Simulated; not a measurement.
# Lu2MgH6 (P-3m1): the equilibrium volume, part 3 of 3

At what volume is Lu2MgH6 (P-3m1) free of pressure?

DFT PBEsol, scalar-relativistic, plane waves, PAW.

## (4) Relaxing cell and atoms once more, on the mesh of the new cell

File input.yaml:

```yaml
crystal:
  lattice:
    - [5.2912897432, 2.8e-09, 0.0]
    - [-2.645644874, 4.582391335, 0.0]
    - [0.0, 0.0, 3.4349227492]
  atoms:
    - { symbol: Lu, position: [0.3333333333, 0.6666666667, 0.2536351116] }
    - { symbol: Lu, position: [0.6666666667, 0.3333333333, 0.7463648884] }
    - { symbol: Mg, position: [0.0, 0.0, 0.0] }
    - { symbol: H, position: [0.8081172801, 0.1918827199, 0.2478685332] }
    - { symbol: H, position: [0.8081172801, 0.6162345603, 0.2478685332] }
    - { symbol: H, position: [0.3837654397, 0.1918827199, 0.2478685332] }
    - { symbol: H, position: [0.1918827199, 0.8081172801, 0.7521314668] }
    - { symbol: H, position: [0.6162345603, 0.8081172801, 0.7521314668] }
    - { symbol: H, position: [0.1918827199, 0.3837654397, 0.7521314668] }
basis:
  ecutwfc: 420
kpoints:
  mp_grid: { grid: [9, 9, 10] }
hamiltonian:
  xc: pbesol
scf:
  occupations: { method: gaussian, width: 0.05 }
output:
  forces: true
  stress: true
  eigenvalues: true
relax:
  adjacent_minimum: "off"
  f_tol: 0.01
  max_steps: 50
  cell: { stress_tol: 0.1 }
```

Started as:

```console
$ dft run input.yaml --threads 8 --pin off --max-ram 14336MiB --backend cpu --events-out ev --progress --plain --runs-dir out
```

Standard output (excerpt; [...] marks lines left out):

```text
Warning: RAYON_NUM_THREADS=8 ignored (pool sized by the plan → 8); use --threads N
[...]
Pseudopotentials: kind: paw
Pseudopotential: Lu, paw, valence charge 25, recommended cutoff 420 eV (normal), Lu.paw
Pseudopotential: Mg, paw, valence charge 10, recommended cutoff 420 eV (normal), Mg.paw
Pseudopotential: H, paw, valence charge 1, recommended cutoff 420 eV (normal), H.paw
Functional definition: PBEsol
[...]
Crystal: 9 atoms, lattice volume = 83.286 Å³
[...]
    - { symbol: H, position: [0.8079438187141872, 0.1920561812858127, 0.24826178402151497] }
    - { symbol: H, position: [0.8079438187141872, 0.6158876374283742, 0.24826178402151497] }
    - { symbol: H, position: [0.3841123625716255, 0.1920561812858127, 0.24826178402151497] }
    - { symbol: H, position: [0.19205618128581273, 0.8079438187141872, 0.7517382159784851] }
    - { symbol: H, position: [0.6158876374283744, 0.8079438187141871, 0.7517382159784851] }
    - { symbol: H, position: [0.19205618128581275, 0.38411236257162545, 0.7517382159784851] }
```

Wall time 18 s (8 threads of Arm Neoverse V1, shared host); peak memory 0.66 GiB.

Relaxation path:

```
step  energy from step 1 (meV/atom)  largest force component (eV/Å)  pressure (GPa)  volume (Å³/atom)
   1                            0.0                           0.009           -0.03             9.254
   2                            0.0                           0.014            0.16             9.247
   3                            0.0                           0.010           -0.01             9.263
   4                            0.0                           0.005           -0.01             9.261
   5                            0.0                           0.005           -0.01             9.261
```

Step 1 is the start. Step 2 was tried and not accepted. Step 5 repeats the geometry before it on a plane-wave basis chosen anew for the final cell, which leaves the energy as it was. The run keeps the 12 symmetry operations that it found, so it can't reach a distortion that breaks them.

Result: volume 9.261 Å³/atom, pressure -0.01 GPa, no gap.

## (5) The way to zero pressure

```
step   level    mesh  relaxed  volume (Å³/atom)  pressure (GPa)
   2  PBEsol   6×6×6  nothing            10.170           -6.29
   3  PBEsol   9×9×8      all             9.254           -0.01
   4  PBEsol  9×9×10      all             9.261           -0.01
```

How the cell compares, before and after:

| cell as typed | before | after | change |
| --- | --- | --- | --- |
| a (Å) | 5.194 | 5.300 | +2.1 % |
| b (Å) | 5.194 | 5.300 | +2.1 % |
| c (Å) | 3.918 | 3.426 | -12.6 % |
| volume (Å³/atom) | 10.170 | 9.261 | -8.9 % |
| shortest distance (Å) | 1.901 | 1.958 | +3.0 % |
| space group | P-3m1 | P-3m1 | same |

## (6) Results

What follows sums up all 3 parts. Changes of volume or cell count from the first structure of part 1.

```
         quantity                                                                       value
           volume                                                               9.261 Å³/atom
         pressure                                                                   -0.01 GPa
conventional cell  a = 5.300 Å, b = 5.300 Å, c = 3.426 Å, α = 90.00°, β = 90.00°, γ = 120.00°
  gap on the mesh                                                                none (metal)
```

In words: From the first run shown, the volume went from 10.17 to 9.26 Å³/atom (-8.9 %) in 3 runs, where the pressure is zero within 0.01 GPa. The shape changed strongly (edges by +2, +2, -13 %), so the end may no longer be the structure type named at the start. Spin–orbit coupling is left out, though the cell holds Lu; it splits the 4f levels.
